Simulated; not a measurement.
**The Al-Ag system: small convex hull**

Aim: a small convex hull, for the Al-Ag system, run from a script.

Computed with an electronic-structure code through its Python package. Level of theory: DFT r2SCAN, plane waves, PAW.

## (1) Starting point

AlAg P-6m2: The structure is hexagonal, space group P-6m2 (No. 187). The conventional cell has a = 2.926 Å, b = 2.926 Å, c = 4.428 Å, α = 90.00°, β = 90.00°, γ = 120.00°. Al (site symmetry -6m2) has 6 Ag at 2.78 Å and 6 Al at 2.93 Å as nearest neighbours. Ag (site symmetry -6m2) has 6 Al at 2.78 Å and 6 Ag at 2.93 Å as nearest neighbours.

Al3Ag Pm-3m: Symmetry: Pm-3m, No. 221, cubic system. The conventional cell has a = 4.082 Å, b = 4.082 Å, c = 4.082 Å, α = 90.00°, β = 90.00°, γ = 90.00°. Al (site symmetry 4/mmm) is surrounded by 8 Al at 2.89 Å and 4 Ag at 2.89 Å. Around Ag (site symmetry m-3m) lie 12 Al at 2.89 Å.

Al Fm-3m: The structure is cubic, space group Fm-3m (No. 225). Conventional cell: a = 4.050 Å, b = 4.050 Å, c = 4.050 Å, α = 90.00°, β = 90.00°, γ = 90.00°. Al (site symmetry m-3m) is surrounded by 12 Al at 2.86 Å.

Ag Fm-3m: It takes space group Fm-3m (No. 225, cubic). The conventional cell has a = 4.085 Å, b = 4.085 Å, c = 4.085 Å, α = 90.00°, β = 90.00°, γ = 90.00°. Ag (site symmetry m-3m) is surrounded by 12 Ag at 2.89 Å.

alag_alag_p_6m2.extxyz, read by the script:

```xyz
2
Lattice="2.92638655 0.0 0.0 -1.46319328 2.5343251 0.0 0.0 0.0 4.42760443" Properties=species:S:1:pos:R:3 pbc="T T T"
Al    0.00000000    0.00000000    2.21380221
Ag    1.46319329    0.84477502    0.00000000
```

The script reads alag_al3ag_pm_3m.vasp:

```text
Al3Ag
1.0
   4.08151300    0.00000000    0.00000000
   0.00000000    4.08151300    0.00000000
   0.00000000    0.00000000    4.08151300
Al Ag
3 1
Direct
   0.00000000    0.50000000    0.50000000
   0.50000000    0.00000000    0.50000000
   0.50000000    0.50000000    0.00000000
   0.00000000    0.00000000    0.00000000
```

Input file alag_al.xyz:

```xyz
1
Lattice="0.0 2.024805 2.024805 2.024805 0.0 2.024805 2.024805 2.024805 0.0" Properties=species:S:1:pos:R:3 pbc="T T T"
Al    0.00000000    0.00000000    0.00000000
```

The script reads alag_ag.vasp:

```text
Ag
1.0
   0.00000000    2.04275000    2.04275000
   2.04275000    0.00000000    2.04275000
   2.04275000    2.04275000    0.00000000
Ag
1
Direct
   0.00000000    0.00000000    0.00000000
```

## (2) Script

The input, alag.py:

```python
from collections import Counter
import warnings

import dft as az
from ase.io import read
import numpy as np


def compute(name, crystal):
    calc = (
        crystal.calculation()
        .functional("r2scan")
        .mixing("broyden", preconditioner="local_kerker")
        .basis(28 * az.Ha)
        .accuracy("medium")
        .scf(tolerance=1e-06, extra_bands=4)
        .kpoints(spacing=0.26)
        .occupations("gaussian", width=0.1)
    )
    calc = calc.relax(force_tolerance=0.02, max_steps=40, cell=True)
    return calc.run(threads=1)


def counts(outcome):
    return Counter(site.symbol for site in outcome.lattice.sites)

def formation_energy(outcome, mu):
    n = counts(outcome)
    return (outcome.report["energy_sigma0_ev"] - sum(k * mu[element] for element, k in n.items())) / sum(n.values())

warnings.simplefilter("ignore", az.DeckWarning)

phases = {}
alag_p_6m2 = az.Crystal.from_extxyz("alag_alag_p_6m2.extxyz")
phases["AlAg P-6m2"] = alag_p_6m2
atoms = read("alag_al3ag_pm_3m.vasp", format="vasp")
al3ag_pm_3m = az.Crystal.from_ase(atoms)
phases["Al3Ag Pm-3m"] = al3ag_pm_3m
al = az.Crystal.from_extxyz("alag_al.xyz")
phases["Al"] = al
atoms = read("alag_ag.vasp", format="vasp")
ag = az.Crystal.from_ase(atoms)
phases["Ag"] = ag

done = {name: compute(name, crystal) for name, crystal in phases.items()}

references = {"Al": "Al", "Ag": "Ag"}
mu = {element: done[name].report["energy_sigma0_ev"] / len(done[name].lattice.sites) for element, name in references.items()}
points = sorted((counts(o)["Ag"] / len(o.lattice.sites), formation_energy(o, mu), name) for name, o in done.items())

hull = []
for x, e, _ in points:
    while len(hull) > 1 and (hull[-1][0] - hull[-2][0]) * (e - hull[-2][1]) - (hull[-1][1] - hull[-2][1]) * (x - hull[-2][0]) <= 0:
        hull.pop()
    hull.append((x, e))
rows = [(name, x, e, e - np.interp(x, *zip(*hull))) for x, e, name in points]
print("| phase | x(Ag) | E_form (eV/atom) | above hull (eV/atom) |")
print("| --- | --- | --- | --- |")
for row in rows:
    print(f"| {row[0]} | {row[1]:.3f} | {row[2]:.4f} | {row[3]:.4f} |")
print("on the hull of these phases:", ", ".join(row[0] for row in rows if row[3] < 1e-6))
```

## (3) The calls as engine input

The package turns the script's settings into the engine's input (first run):

```yaml
crystal:
  lattice:
    - [2.92638655, 0.0, 0.0]
    - [-1.46319328, 2.5343251, 0.0]
    - [0.0, 0.0, 4.42760443]
  atoms:
    - { symbol: Al, position: [0.0, 0.0, 0.49999999887072116] }
    - { symbol: Ag, position: [0.6666666697314234, 0.3333333280722351, 0.0] }
accuracy: medium
basis:
  ecutwfc: 761.918814887664
kpoints:
  mp_grid:
    kspacing: 0.26
hamiltonian:
  xc: r2scan
scf:
  n_extra_bands: 4
  convergence:
    dr2_threshold: 1.0e-06
  mixing:
    algorithm: broyden
    preconditioner: local_kerker
  occupations:
    method: gaussian
    width: 0.1
relax:
  f_tol: 0.02
  max_steps: 40
  cell: {}
```

## (4) Running it

Launch:

```sh
python alag.py
```

Without the output at hand: what should come out? Wanted: on the hull of these phases; energy of AlAg; energy of Al3Ag.

As calculated:

| quantity | value |
| --- | --- |
| on the hull of these phases | Al, AlAg P-6m2, Ag |
| runs compared | 4 |
| energy of AlAg (run 1) from the elements | -17 meV/atom |
| energy of Al3Ag (run 2) from the elements | 91 meV/atom |

Among these few phases the hull runs through Al, AlAg P-6m2, Ag; other phases, not tried, may lie lower. AlAg lies 17 meV/atom below its elements, the most of the cells tried. In run 2, the volume shrank by 3.2 % over 3 moves, and the space group stayed Pm-3m. A measured lattice constant a of Ag is 4.085 Å (quoted in “Polycyclic aromatic chains on metals and insulating layers by repetitive [3+2] cycloadditions”, 2020, pmc:7083871); the calculated 4.101 Å misses it by +0.4 %. 3 values of this kind are on record in papers (4.085 to 4.086 Å); this one was drawn at random among those near their median. That is the cell relaxed with r2SCAN, without thermal expansion or zero-point motion. In run 4, over 2 moves the cell grew by 1.1 % in volume, and the space group stayed Fm-3m. Caveats:
- The program warned that this SCF threshold is loose for forces or stresses.
- Differences under about 40 meV an atom lie within the error of mesh and functional, so such verdicts may flip; only the cells listed enter the hull.

**Sources of the measured values.**

From “Polycyclic aromatic chains on metals and insulating layers by repetitive [3+2] cycloadditions”, 2020, pmc:7083871, for a bulk crystal of Ag: lattice constant a 4.085 Å.

Time and hardware: 5 timed runs behind this took 12 s to 2.3 min of wall time each (median 48 s), on one thread of Arm Neoverse N1. The hosts were shared with other jobs. The program was a development build.
